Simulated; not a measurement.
# In₂O₃: energy over two strains, part 4 of 4

How does the energy of In2O3 (R-3c, No. 167; 10 atoms in the cell) change over two coordinates at once? A grid of runs gives the map.

DFT PBEsol, scalar-relativistic, plane waves, PAW. The steps go on from the part before.

## 10. Grid point (−14.7 %, −2.33 %)

Contents of input.yaml:

```yaml
crystal:
  lattice:
    - [2.6392844221, 1.3890233105, 4.7316507317]
    - [-2.8727098976, 1.7933280938, 4.7316507317]
    - [0.2334254755, -3.1823514043, 4.7316507317]
  atoms:
    - { symbol: In, position: [0.3574536553, 0.3574536553, 0.3574536553] }
    - { symbol: In, position: [0.1425463447, 0.1425463447, 0.1425463447] }
    - { symbol: In, position: [0.6425463447, 0.6425463447, 0.6425463447] }
    - { symbol: In, position: [0.8574536553, 0.8574536553, 0.8574536553] }
    - { symbol: O, position: [0.5458387896, 0.9541612104, 0.25] }
    - { symbol: O, position: [0.25, 0.5458387896, 0.9541612104] }
    - { symbol: O, position: [0.9541612104, 0.25, 0.5458387896] }
    - { symbol: O, position: [0.4541612104, 0.0458387896, 0.75] }
    - { symbol: O, position: [0.75, 0.4541612104, 0.0458387896] }
    - { symbol: O, position: [0.0458387896, 0.75, 0.4541612104] }
basis:
  ecutwfc: 520.0
kpoints:
  mp_grid: { grid: [6, 6, 6] }
hamiltonian:
  xc: pbesol
scf:
  occupations: { method: gaussian, width: 0.05 }
output:
  forces: true
  stress: true
  eigenvalues: true
```

Launch:

```bash
dft run input.yaml --threads 2 --pin off --max-ram 4096MiB --backend cpu --events-out ev --progress --plain --runs-dir out
```

The program printed (excerpt; [...] marks lines left out):

```text
Warning: RAYON_NUM_THREADS=2 ignored (pool sized by the plan → 2); use --threads N
[...]
Pseudopotentials: kind: paw
Pseudopotential: In, paw, valence charge 13, recommended cutoff 420 eV (normal), In.paw
Pseudopotential: O, paw, valence charge 6, recommended cutoff 420 eV (normal), O.paw
Functional definition: PBEsol
[...]
Crystal: 10 atoms, lattice volume = 123.828 Å³
[...]
  atom   5  O     -0.13441344    -0.82645884     0.68884228
  atom   6  O     -0.35922128    -0.49137676    -0.39270360
  atom   7  O     -0.00331270    -0.39687111    -0.25876117
  atom   8  O      0.13441344     0.82645884    -0.68884228
[...]
--- Stress (GPa, compression-positive) ---
        7.062858      13.878268       0.310669
       13.878268       5.711310      -0.056544
        0.310669      -0.056544       8.307698
  P = ⅓ Tr σ = 7.0273 GPa (70.273 kbar)
--- Band table (eV; the first three rows and the last of 112) ---
[...]
```

Run time: 19 s. Hardware: 2 threads of Intel Xeon Platinum 8375C at 2.90GHz (Ice Lake), shared host; peak memory 1 GiB.

Energy on the map's scale: 86 meV/atom.

## 11. Grid point (−14.7 %, 0.00 %)

input.yaml: that of step 10 with these lines changed.

```diff
@@ -2,5 +2,5 @@
   lattice:
-    - [2.6392844221, 1.3890233105, 4.7316507317]
-    - [-2.8727098976, 1.7933280938, 4.7316507317]
-    - [0.2334254755, -3.1823514043, 4.7316507317]
+    - [2.6392844221, 1.3890233104, 4.8445282397]
+    - [-2.8727098976, 1.7933280938, 4.8445282397]
+    - [0.2334254755, -3.1823514043, 4.8445282397]
   atoms:
```

Launch:

```bash
dft run input.yaml --threads 2 --pin off --max-ram 4096MiB --backend cpu --events-out ev --progress --plain --runs-dir out
```

The program printed (excerpt; [...] marks lines left out):

```text
[...]
SCF converged after 8 iterations
Free energy (F): -25466.860806 eV
[...]
E sigma→0 (E₀):  -25466.860806 eV
Fermi energy:    9.470240 eV
[...]
--- Forces (eV/Å), atoms counted from 1 ---
  atom   1  In     0.66424749    -0.67629110    -0.14995649
  atom   2  In    -1.06431819    -0.89523111     0.19755184
  atom   3  In    -0.66424749     0.67629110     0.14995649
[...]
  atom   5  O     -0.17473730    -0.76408761     0.64149814
  atom   6  O     -0.33602714    -0.46871479    -0.36715695
  atom   7  O      0.03615320    -0.27249873    -0.23779783
  atom   8  O      0.17473730     0.76408761    -0.64149814
[...]
--- Stress (GPa, compression-positive) ---
        4.178154      13.118789       0.407809
       13.118789       2.727550      -0.047636
        0.407809      -0.047636       1.966233
  P = ⅓ Tr σ = 2.9573 GPa (29.573 kbar)
--- Band table (eV; the first three rows and the last of 112) ---
[...]
```

Wall time 21 s (2 threads of Intel Xeon Platinum 8375C at 2.90GHz (Ice Lake), shared host); peak memory 1 GiB.

That is 77 meV/atom from the zero.

## 12. Grid point (−14.7 %, −4.67 %)

input.yaml: that of step 11 with these lines changed.

```diff
@@ -2,5 +2,5 @@
   lattice:
-    - [2.6392844221, 1.3890233104, 4.8445282397]
-    - [-2.8727098976, 1.7933280938, 4.8445282397]
-    - [0.2334254755, -3.1823514043, 4.8445282397]
+    - [2.6392844221, 1.3890233105, 4.6182887709]
+    - [-2.8727098976, 1.7933280938, 4.6182887709]
+    - [0.2334254755, -3.1823514043, 4.6182887709]
   atoms:
```

Launch:

```bash
dft run input.yaml --threads 2 --pin off --max-ram 4096MiB --backend cpu --events-out ev --progress --plain --runs-dir out
```

The program printed (excerpt; [...] marks lines left out):

```text
[...]
SCF converged after 7 iterations
Free energy (F): -25466.548707 eV
[...]
E sigma→0 (E₀):  -25466.548707 eV
Fermi energy:    10.360550 eV
[...]
--- Forces (eV/Å), atoms counted from 1 ---
  atom   1  In     0.69868100    -0.66893981     0.46539377
  atom   2  In    -1.11486322    -0.90697391    -0.41497664
  atom   3  In    -0.69868100     0.66893981    -0.46539377
[...]
  atom   5  O     -0.06758798    -0.89056799     0.73592106
  atom   6  O     -0.39272663    -0.49629610    -0.41794147
  atom   7  O     -0.05991055    -0.55454074    -0.27984678
  atom   8  O      0.06758798     0.89056799    -0.73592106
[...]
--- Stress (GPa, compression-positive) ---
       10.435226      14.688823       0.207757
       14.688824       9.201534      -0.065675
        0.207757      -0.065675      15.421676
  P = ⅓ Tr σ = 11.6861 GPa (116.861 kbar)
--- Band table (eV; the first three rows and the last of 112) ---
[...]
```

Wall time 17 s (2 threads of Intel Xeon Platinum 8375C at 2.90GHz (Ice Lake), shared host); peak memory 1 GiB.

Energy on the map's scale: 108 meV/atom.

## 13. Point (−14.7 %, 4.67 %)

input.yaml: that of step 12 with these lines changed.

```diff
@@ -2,5 +2,5 @@
   lattice:
-    - [2.6392844221, 1.3890233105, 4.6182887709]
-    - [-2.8727098976, 1.7933280938, 4.6182887709]
-    - [0.2334254755, -3.1823514043, 4.6182887709]
+    - [2.6392844221, 1.3890233104, 5.0707677085]
+    - [-2.8727098976, 1.7933280938, 5.0707677085]
+    - [0.2334254755, -3.1823514043, 5.0707677085]
   atoms:
```

Launch:

```bash
dft run input.yaml --threads 2 --pin off --max-ram 4096MiB --backend cpu --events-out ev --progress --plain --runs-dir out
```

The program printed (excerpt; [...] marks lines left out):

```text
Warning: RAYON_NUM_THREADS=2 ignored (pool sized by the plan → 2); use --threads N
[...]
[... 4 set-up lines as earlier in the session ...]
[...]
Crystal: 10 atoms, lattice volume = 132.702 Å³
[...]
  atom   5  O     -0.19141987    -0.64471980     0.54591692
  atom   6  O     -0.31445301    -0.38150351    -0.31506021
  atom   7  O      0.07374256    -0.10531784    -0.19616482
  atom   8  O      0.19141987     0.64471980    -0.54591692
[...]
--- Stress (GPa, compression-positive) ---
       -0.410174      11.724761       0.582593
       11.724762      -2.012484      -0.030644
        0.582594      -0.030644      -8.796142
  P = ⅓ Tr σ = -3.7396 GPa (-37.396 kbar)
--- Band table (eV; the first three rows and the last of 112) ---
[...]
```

Wall time 22 s (2 threads of Intel Xeon Platinum 8375C at 2.90GHz (Ice Lake), shared host); peak memory 1 GiB.

That is 90 meV/atom from the zero.

## 14. The map

28 points were computed, 21 more follow by symmetry. Energies in meV/atom, from the relaxed crystal:

```
normal strain along z (%) ↓, engineering shear strain xy (%) →  −22.0  −14.7  −7.3  0.0  7.3  14.7  22.0
                                                          7.00    197    111    60   44   60   111   197
                                                          4.67    181     90    38   20   38    90   181
                                                          2.33    173     79    23    5   23    79   173
                                                          0.00    176     77    19    0   19    77   176
                                                         −2.33    190     86    26    6   26    86   190
                                                         −4.67    217    108    45   24   45   108   217
                                                         −7.00    258    144    77   55   77   144   258
```

On the same grid, band gap on the k-mesh (eV):

```tsv
normal strain along z (%) ↓, engineering shear strain xy (%) →	−22.0	−14.7	−7.3	0.0	7.3	14.7	22.0
7.00	0.33	0.46	0.55	0.63	0.55	0.46	0.33
4.67	0.46	0.62	0.72	0.81	0.72	0.62	0.46
2.33	0.60	0.77	0.89	0.97	0.89	0.77	0.60
0.00	0.73	0.90	1.04	1.12	1.04	0.90	0.73
−2.33	0.86	1.03	1.17	1.24	1.17	1.03	0.86
−4.67	0.99	1.16	1.29	1.35	1.29	1.16	0.99
−7.00	1.10	1.27	1.37	1.44	1.37	1.27	1.10
```

## 15. Summary of results

What follows sums up all 4 parts. Changes of volume or cell count from the first structure of part 1.

| quantity | value |
| --- | --- |
| relaxed cell (conventional) | a = 5.512 Å, b = 5.512 Å, c = 14.534 Å, α = 90.00°, β = 90.00°, γ = 120.00° |
| space group (0.01 Å) | R-3c (No. 167) |
| volume | 12.75 Å³/atom |
| lowest point | (0.0 %, 0.00 %), 0 meV/atom |
| highest computed point | (−22.0 %, −7.00 %), 258 meV/atom above the lowest |
| band gap on the k-mesh (eV) | 0.33 at (−22.0 %, 7.00 %) to 1.44 at (0.0 %, −7.00 %); 1.12 at the lowest point |
| time for all points | 8.2 min on 2 threads, shared host |
| step 5, run with symmetry.detect false, mp_grid.grid [2, 2, 2], xc pbe (against step 4) | converged; the pressure goes from 0.0 to 5.9 GPa; the gap on the mesh goes from 1.12 to 1.24 eV |

What this shows: The cell grew by 1.1 % in volume on relaxing. The lowest computed point is at (0.0 %, 0.00 %), which is the relaxed crystal itself. No other kind of well shows on this grid. The highest computed point, (−22.0 %, −7.00 %), lies 258 meV/atom above the lowest. Round the minimum the two coordinates are nearly uncoupled. With the other coordinates free, the energies away from the reference would be the same or lower.

The gaps are Kohn-Sham values of a semilocal functional, not quasiparticle or optical gaps. Such gaps usually fall short of the measured ones.
